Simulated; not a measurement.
# ZrO2: a trial structure relaxed

Where does ZrO2 go from the start given, structure listed in a database for this formula (Pca2_1, No. 29)?

Program: an electronic-structure code. Level of theory: DFT r2SCAN, scalar-relativistic, plane waves, PAW. These are calculated values, not measurements.

### 1 The starting structure

Symmetry: Pca2_1, No. 29, orthorhombic system. The conventional cell has a = 5.283 Å, b = 5.075 Å, c = 5.101 Å, α = 90.00°, β = 90.00°, γ = 90.00°. Zr (site symmetry 1) is surrounded by 7 O at 2.04 to 2.27 Å. O (site symmetry 1) has 4 Zr at 2.13 to 2.27 Å as nearest neighbours. O (site symmetry 1) has 3 Zr at 2.04 to 2.16 Å as nearest neighbours.

Structure file:

```
Zr O
1.0
     5.28340    0.00000    0.00000
     0.00000    5.07467    0.00000
     0.00000    0.00000    5.10111
Zr O
4 8
Cartesian
  0.1600 3.7225 3.8210
  2.8017 1.3522 3.8210
  5.1235 1.3522 1.2705
  2.4818 3.7225 1.2705
  1.2145 2.3511 2.5548
  1.9286 4.7328 3.0918
  4.5703 0.3418 3.0918
  3.8562 2.7236 2.5548
  0.7131 4.7328 0.5413
  4.0689 2.7236 0.0043
  3.3548 0.3418 0.5413
  1.4272 2.3511 0.0043
```

### 2 Quick check of gap, pressure and forces

Contents of input.yaml:

```yaml
crystal:
  lattice:
    - [5.28340254, 0.0, 0.0]
    - [0.0, 5.07466648, 0.0]
    - [0.0, 0.0, 5.10110803]
  atoms:
    - { symbol: Zr, position: [0.03027406, 0.73353745, 0.74905537] }
    - { symbol: Zr, position: [0.53027406, 0.26646255, 0.74905537] }
    - { symbol: Zr, position: [0.96972594, 0.26646255, 0.24905537] }
    - { symbol: Zr, position: [0.46972594, 0.73353745, 0.24905537] }
    - { symbol: O, position: [0.2298769, 0.46329811, 0.50083504] }
    - { symbol: O, position: [0.36503085, 0.93263965, 0.60611058] }
    - { symbol: O, position: [0.86503085, 0.06736035, 0.60611058] }
    - { symbol: O, position: [0.7298769, 0.53670189, 0.50083504] }
    - { symbol: O, position: [0.13496915, 0.93263965, 0.10611058] }
    - { symbol: O, position: [0.7701231, 0.53670189, 0.00083504] }
    - { symbol: O, position: [0.63496915, 0.06736035, 0.10611058] }
    - { symbol: O, position: [0.2701231, 0.46329811, 0.00083504] }
basis:
  ecutwfc: 500
kpoints:
  mp_grid: { grid: [4, 4, 4] }
hamiltonian:
  xc: r2scan
scf:
  occupations: { method: gaussian, width: 0.1 }
  lower_state_search: "off"
output:
  forces: true
  stress: true
  eigenvalues: true
```

On the command line:

```console
> dft run input.yaml --threads 1 --pin off --max-ram 3072MiB --backend cpu --events-out ev --progress --plain --runs-dir out
```

Output (excerpt; [...] marks lines left out):

```text
Warning: RAYON_NUM_THREADS=1 ignored (pool sized by the plan → 1); use --threads N
[...]
Pseudopotentials: kind: paw
Pseudopotential: Zr, paw, valence charge 12, recommended cutoff 500 eV (meta_gga), Zr.paw
Pseudopotential: O, paw, valence charge 6, recommended cutoff 500 eV (meta_gga), O.paw
Functional definition: r2SCAN
[...]
Crystal: 12 atoms, lattice volume = 136.768 Å³
Basis set: ecut = 500 eV, 3495 PW (Γ), exchange–correlation on 160×160×160 points (64 copies of the dense FFT grid, shifted against one another)
Bands: 60, of which v1, the nominal top of the filled ones, is band 48 counted from 1 (47 counted from 0)
Symmetry: 4 space group operations
[...]
E sigma→0 (E₀):  -21352.709459 eV
Fermi energy:    12.966587 eV
[...]
--- Forces (eV/Å), atoms counted from 1 ---
  atom   1  Zr     0.01325517     0.01803411    -0.00494306
  atom   2  Zr     0.01325517    -0.01803411    -0.00494306
  atom   3  Zr    -0.01325517    -0.01803411    -0.00494306
  atom   4  Zr    -0.01325517     0.01803411    -0.00494306
  atom   5  O     -0.01496540     0.01920176    -0.01040696
  atom   6  O      0.01270638     0.00826402     0.01534954
  atom   7  O      0.01270638    -0.00826402     0.01534954
  atom   8  O     -0.01496540    -0.01920176    -0.01040696
[...]
--- Stress (GPa, compression-positive) ---
       -0.038820       0.000000       0.000000
        0.000000      -0.178402       0.000000
        0.000000       0.000000      -0.175535
  P = ⅓ Tr σ = -0.1309 GPa (-1.309 kbar)
--- Band table (eV; the first three rows and the last of 27) ---
[...]
```

Wall time 53 s (1 thread of Arm Neoverse V2, shared host); peak memory 0.67 GiB.

The probe gives pressure -0.1 GPa, largest force 0.03 eV/Å, gap on this mesh 4.40 eV. By this gap the next run takes a mesh of 4×6×6 and a smearing of 0.02 eV.

(Part 1 of 3 ends here.)
